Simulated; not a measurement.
# Si3H6O: one molecule under many settings, part 2 of 2

Gaussian basis; the settings change from run to run. Earlier steps stand in the parts before.

## (6) B2GP-PLYP/cc-pVTZ-DK

Options: a point charge of 2.00 e beside it.

Contents of in.yaml:

```yaml
crystal:
  periodic: [false, false, false]
  atoms:
    - {symbol: O, position_ang: [-0.205722, 1.495506, -0.086790]}
    - {symbol: Si, position_ang: [-0.989759, 0.345909, -1.016803]}
    - {symbol: Si, position_ang: [0.202389, -1.365194, 0.079185]}
    - {symbol: Si, position_ang: [0.852466, 0.723112, 0.954776]}
    - {symbol: H, position_ang: [-0.713933, 0.562743, -2.461819]}
    - {symbol: H, position_ang: [-2.459622, 0.409806, -0.800947]}
    - {symbol: H, position_ang: [1.204187, -2.127248, -0.711045]}
    - {symbol: H, position_ang: [-0.559837, -2.281767, 0.966711]}
    - {symbol: H, position_ang: [0.503471, 1.016565, 2.370142]}
    - {symbol: H, position_ang: [2.249559, 1.169469, 0.709688]}
basis:
  gaussian: {orbitals: cc-pVTZ-DK, point_charges: [{charge: 2.00, position_ang: [6.104, 0.113, -0.472]}]}
hamiltonian: {xc: {name: B2GP-PLYP}}
```

On the command line:

```console
> dft run in.yaml --threads 2 --pin off --events-out ev --progress --plain --max-ram 4352MiB
```

What it wrote:

```text
Functional definition: B2GP-PLYP
  name "B2GP-PLYP"
  cite "Karton, Tarnopolsky, Lamère, Schatz & Martin, J. Phys. Chem. A 112, 12868 (2008) doi:10.1021/jp801805p"
  cite "Becke, Phys. Rev. A 38, 3098 (1988) doi:10.1103/PhysRevA.38.3098"
  cite "Lee, Yang & Parr, Phys. Rev. B 37, 785 (1988) doi:10.1103/PhysRevB.37.785"
  parameter a = 0.65
  parameter c = 0.36
  exchange = (1 - a)*b88_x + a*exact_x
  correlation = (1 - c)*lyp_c + c*(mp2_os + mp2_ss)
1239 factors; integrals over basis functions are off by at most 1.1e-3 eV
mean field evaluation 1: about -25806.4051 eV, gradient 4.3e1 eV
mean field evaluation 2: about -25806.6505 eV, gradient 4.3e1 eV
mean field evaluation 4: about -25810.0370 eV, gradient 3.3e0 eV
mean field evaluation 8: about -25810.0738 eV, gradient 1.2e-1 eV
mean field evaluation 16: about -25810.0739 eV, gradient 4.4e-5 eV
mean field -25810.07386826 eV, -948.5027199622 hartree, gradient 2.1e-6 eV, S^2 0.000000; 0 other end points of the search recorded, 0 dependent functions left out
16 core orbitals not correlated: weight in the atoms' cores, before any rotation towards them, 1.000 or more for the frozen orbitals, at most 0.000 for the correlated occupied ones
reference -25810.07401018 eV, -948.5027251774 hartree; 12, 12 occupied and 188, 188 virtual orbitals, 1239 factors
second order -18.90697350 eV of doubles, -0.00000000 eV of singles
Total energy: -25816.88052064 eV, -948.7528598233 hartree
Relativity: scalar
```

It took 8 s on 2 threads of Arm Neoverse V1, shared host.

## (7) SPW92/cc-pVTZ-DK

Options: atoms shaken by 0.03 Å, finite nuclei.

Contents of in.yaml:

```yaml
crystal:
  periodic: [false, false, false]
  atoms:
    - {symbol: O, position_ang: [-0.207983, 1.504714, -0.061427]}
    - {symbol: Si, position_ang: [-0.980148, 0.400531, -1.062937]}
    - {symbol: Si, position_ang: [0.167435, -1.355482, 0.034456]}
    - {symbol: Si, position_ang: [0.827257, 0.692196, 1.029410]}
    - {symbol: H, position_ang: [-0.692426, 0.514944, -2.444762]}
    - {symbol: H, position_ang: [-2.460790, 0.337028, -0.837426]}
    - {symbol: H, position_ang: [1.219036, -2.157886, -0.683124]}
    - {symbol: H, position_ang: [-0.517146, -2.283670, 1.006508]}
    - {symbol: H, position_ang: [0.563838, 1.041726, 2.391562]}
    - {symbol: H, position_ang: [2.258769, 1.162671, 0.666575]}
basis:
  gaussian: {orbitals: cc-pVTZ-DK, nuclear_model: gaussian}
hamiltonian: {xc: {name: SPW92}}
output: {forces: true}
```

Same command.

What it wrote:

```text
Functional definition: SPW92
  name "SPW92"
  cite "Dirac, Proc. Camb. Phil. Soc. 26, 376 (1930) doi:10.1017/S0305004100016108"
  cite "Slater, Phys. Rev. 81, 385 (1951) doi:10.1103/PhysRev.81.385"
  cite "Perdew & Wang, Phys. Rev. B 45, 13244 (1992) doi:10.1103/PhysRevB.45.13244"
  exchange = slater_x
  correlation = pw_c
1334 factors; their error is unknown
mean field evaluation 1: about -25713.7280 eV, gradient 6.1e1 eV
mean field evaluation 2: about -25653.0184 eV, gradient 1.7e2 eV
mean field evaluation 4: about -25720.0313 eV, gradient 1.1e1 eV
mean field evaluation 8: about -25720.3977 eV, gradient 2.3e-1 eV
mean field evaluation 16: about -25720.3171 eV, gradient 1.5e-4 eV
mean field -25720.31710589 eV, -945.2042197844 hartree, gradient 4.2e-5 eV, S^2 0.000000; 0 other end points of the search recorded, 0 dependent functions left out
the calculation of the forces begins
reference -25720.31714899 eV, -945.2042213682 hartree; 28, 28 occupied and 188, 188 virtual orbitals, 1334 factors
Total energy: -25720.31714899 eV, -945.2042213682 hartree
Relativity: scalar
Atom 0 at    -0.207983     1.504714    -0.061427 Å, force    -0.112652    -0.086831     0.092737 eV/Å
Atom 1 at    -0.980148     0.400531    -1.062937 Å, force    -0.111428    -0.708869     2.075325 eV/Å
Atom 2 at     0.167435    -1.355482     0.034456 Å, force     0.124251     0.002850     0.381812 eV/Å
Atom 3 at     0.827257     0.692196     1.029410 Å, force     0.843809    -0.023440    -2.301038 eV/Å
Atom 4 at    -0.692426     0.514944    -2.444762 Å, force     0.354538     0.384001    -1.540108 eV/Å
Atom 5 at    -2.460790     0.337028    -0.837426 Å, force    -0.005239     0.203691    -0.043911 eV/Å
Atom 6 at     1.219036    -2.157886    -0.683124 Å, force    -0.031220     0.123343     0.011435 eV/Å
Atom 7 at    -0.517146    -2.283670     1.006508 Å, force    -0.107782     0.074149    -0.204365 eV/Å
Atom 8 at     0.563838     1.041726     2.391562 Å, force    -0.359583     0.282768     1.215593 eV/Å
Atom 9 at     2.258769     1.162671     0.666575 Å, force    -0.594694    -0.251662     0.312520 eV/Å
Dipole moment:    -0.037764    -0.160977    -0.021842 e Å
```

Run time: 2.9 s. Hardware: 2 threads of Arm Neoverse V1, shared host.

Largest force 2.451 eV/Å, dipole 0.80 D.

## (8) BCCD(T)/6-31G

Contents of in.yaml:

```yaml
crystal:
  periodic: [false, false, false]
  atoms:
    - {symbol: O, position_ang: [-0.205722, 1.495506, -0.086790]}
    - {symbol: Si, position_ang: [-0.989759, 0.345909, -1.016803]}
    - {symbol: Si, position_ang: [0.202389, -1.365194, 0.079185]}
    - {symbol: Si, position_ang: [0.852466, 0.723112, 0.954776]}
    - {symbol: H, position_ang: [-0.713933, 0.562743, -2.461819]}
    - {symbol: H, position_ang: [-2.459622, 0.409806, -0.800947]}
    - {symbol: H, position_ang: [1.204187, -2.127248, -0.711045]}
    - {symbol: H, position_ang: [-0.559837, -2.281767, 0.966711]}
    - {symbol: H, position_ang: [0.503471, 1.016565, 2.370142]}
    - {symbol: H, position_ang: [2.249559, 1.169469, 0.709688]}
basis:
  gaussian: {orbitals: 6-31G}
hamiltonian: {xc: {name: HF}}
correlation: {method: bccd_t}
```

The command is unchanged.

What it wrote:

```text
Functional definition: HF
  name "HF"
  cite "Fock, Z. Phys. 61, 126 (1930) doi:10.1007/BF01340294"
  parent pbe
  exchange = exact_x
  correlation = 0
687 factors; integrals over basis functions are off by at most 1.7e-4 eV
mean field evaluation 1: about -25710.9641 eV, gradient 3.5e1 eV
mean field evaluation 2: about -25710.9744 eV, gradient 3.5e1 eV
mean field evaluation 4: about -25713.8124 eV, gradient 2.3e0 eV
mean field evaluation 8: about -25713.8375 eV, gradient 2.5e-4 eV
mean field evaluation 16: about -25713.8370 eV, gradient 3.1e-1 eV
mean field -25713.83747581 eV, -944.9660977710 hartree, gradient 6.1e-6 eV, S^2 0.000000; 0 other end points of the search recorded, 0 dependent functions left out
16 core orbitals not correlated: weight in the atoms' cores, before any rotation towards them, 1.000 or more for the frozen orbitals, at most 0.000 for the correlated occupied ones
reference -25713.83747581 eV, -944.9660977710 hartree; 12, 12 occupied and 32, 32 virtual orbitals, 687 factors
second order -7.61563907 eV of doubles, -0.00000000 eV of singles
cycle   1  -8.20789331 eV  change   -5.9e-1 eV  update   1.0e-1
cycle   2  -8.58887827 eV  change   -3.8e-1 eV  update   3.5e-2
cycle   3  -8.71241059 eV  change   -1.2e-1 eV  update   1.9e-2
cycle   4  -8.71183831 eV  change    5.7e-4 eV  update   3.5e-3
cycle   5  -8.71147906 eV  change    3.6e-4 eV  update   1.2e-3
cycle   6  -8.71164438 eV  change   -1.7e-4 eV  update   3.7e-4
cycle   7  -8.71146357 eV  change    1.8e-4 eV  update   1.1e-4
cycle   8  -8.71141860 eV  change    4.5e-5 eV  update   4.7e-5
cycle   9  -8.71143398 eV  change   -1.5e-5 eV  update   1.7e-5
perturbative correction -0.21395299 eV, -0.0078626272 hartree
Total energy: -25722.76286277 eV, -945.2940996920 hartree
```

Wall time 0.95 s (2 threads of Arm Neoverse V1, shared host).

## (9) PBE0/aug-pcseg-2

in.yaml, as its differences from that of step 8:

```diff
@@ -14,4 +14,3 @@
 basis:
-  gaussian: {orbitals: 6-31G}
-hamiltonian: {xc: {name: HF}}
-correlation: {method: bccd_t}
+  gaussian: {orbitals: aug-pcseg-2}
+hamiltonian: {xc: {name: PBE0}}
```

The command is unchanged.

What it wrote:

```text
Functional definition: PBE0
  name "PBE0"
  cite "Adamo & Barone, J. Chem. Phys. 110, 6158 (1999) doi:10.1063/1.478522"
  cite "Perdew, Burke & Ernzerhof, Phys. Rev. Lett. 77, 3865 (1996) doi:10.1103/PhysRevLett.77.3865"
  parent pbe
  parameter a = 0.25
  parameter kappa = 0.804
  parameter beta = 0.06672455060314922
  exchange = (1 - a)*pbe_x(kappa = kappa, mu = beta*pi^2/3) + a*exact_x
  correlation = pbe_c(beta = beta)
1593 factors; their error is unknown
mean field evaluation 1: about -25763.7892 eV, gradient 5.4e1 eV
mean field evaluation 2: about -25746.0735 eV, gradient 1.1e2 eV
mean field evaluation 4: about -25768.8543 eV, gradient 3.6e0 eV
mean field evaluation 8: about -25768.8900 eV, gradient 3.3e-2 eV
mean field evaluation 16: about -25769.0124 eV, gradient 1.2e-5 eV
mean field -25769.01241913 eV, -946.9937395390 hartree, gradient 1.2e-5 eV, S^2 0.000000; 0 other end points of the search recorded, 0 dependent functions left out
reference -25769.01247434 eV, -946.9937415680 hartree; 28, 28 occupied and 306, 306 virtual orbitals, 1593 factors
Total energy: -25769.01247434 eV, -946.9937415680 hartree
```

It took 10 s on 2 threads of Arm Neoverse V1, shared host; peak memory 0.87 GiB.

## (10) RPBE/6-31G*

Set apart from the defaults: finite nuclei, D3(BJ) with three-body dispersion.

in.yaml, as its differences from that of step 9:

```diff
@@ -14,3 +14,3 @@
 basis:
-  gaussian: {orbitals: aug-pcseg-2}
-hamiltonian: {xc: {name: PBE0}}
+  gaussian: {orbitals: "6-31G*", nuclear_model: gaussian}
+hamiltonian: {xc: {name: RPBE}, dispersion: d3bjatm}
```

Launched as before.

What it wrote:

```text
Functional definition: RPBE
  name "RPBE"
  cite "Hammer, Hansen & Nørskov, Phys. Rev. B 59, 7413 (1999) doi:10.1103/PhysRevB.59.7413"
  cite "Perdew, Burke & Ernzerhof, Phys. Rev. Lett. 77, 3865 (1996) doi:10.1103/PhysRevLett.77.3865"
  parameter kappa = 0.804
  parameter beta = 0.06672455060314922
  exchange = rpbe_x(kappa = kappa, mu = beta*pi^2/3)
  correlation = pbe_c(beta = beta)
1017 factors; their error is unknown
mean field evaluation 1: about -25769.4686 eV, gradient 5.4e1 eV
mean field evaluation 2: about -25722.7783 eV, gradient 1.5e2 eV
mean field evaluation 4: about -25774.8448 eV, gradient 6.2e0 eV
mean field evaluation 8: about -25774.9907 eV, gradient 2.3e-1 eV
mean field evaluation 16: about -25774.8842 eV, gradient 2.0e-5 eV
mean field -25774.88418783 eV, -947.2095230588 hartree, gradient 2.0e-5 eV, S^2 0.000000; 0 other end points of the search recorded, 0 dependent functions left out
reference -25774.88423150 eV, -947.2095246637 hartree; 28, 28 occupied and 56, 56 virtual orbitals, 1017 factors
Total energy: -25776.72575280 eV, -947.2771993231 hartree
```

Run time: 1.4 s. Hardware: 2 threads of Arm Neoverse V1, shared host.

## (11) The runs in one table

| level | charge | multiplicity | geometry | functions | energy (eV) | time |
| --- | --- | --- | --- | --- | --- | --- |
| HSE06/def2-SVPD | -1 | 2 | shaken | 143 | -25756.525 | 19 s |
| PBEsol/6-31G* | 0 | 1 | shaken | 84 | -25711.444 | 1.8 s |
| B2PLYP/6-31G | 0 | 1 | relaxed | 60 | -25758.935 | 1.9 s |
| r2SCAN50/def2-SVPD | 1 | 2 | relaxed | 143 | -25756.347 | 14 s |
| B2GP-PLYP/cc-pVTZ-DK | 0 | 1 | relaxed, point charge | 216 | -25816.881 | 8 s |
| SPW92/cc-pVTZ-DK | 0 | 1 | shaken | 216 | -25720.317 | 2.9 s |
| BCCD(T)/6-31G | 0 | 1 | relaxed | 60 | -25722.763 | 0.95 s |
| PBE0/aug-pcseg-2 | 0 | 1 | relaxed | 334 | -25769.012 | 10 s |
| RPBE/6-31G* | 0 | 1 | relaxed | 84 | -25776.726 | 1.4 s |

## (12) Outcome

This closing draws on all 2 parts.

```
                                         quantity                  value
                                             runs                      9
                                         quickest  BCCD(T)/6-31G, 0.95 s
                                          slowest  HSE06/def2-SVPD, 19 s
spread of total energies, same state and geometry                54.0 eV
```

What this shows: Run time spans a factor of 19, from BCCD(T)/6-31G to HSE06/def2-SVPD. The jobs differ in tasks and options as well as level. The totals spread over 54 eV; they can't be compared across methods or bases.
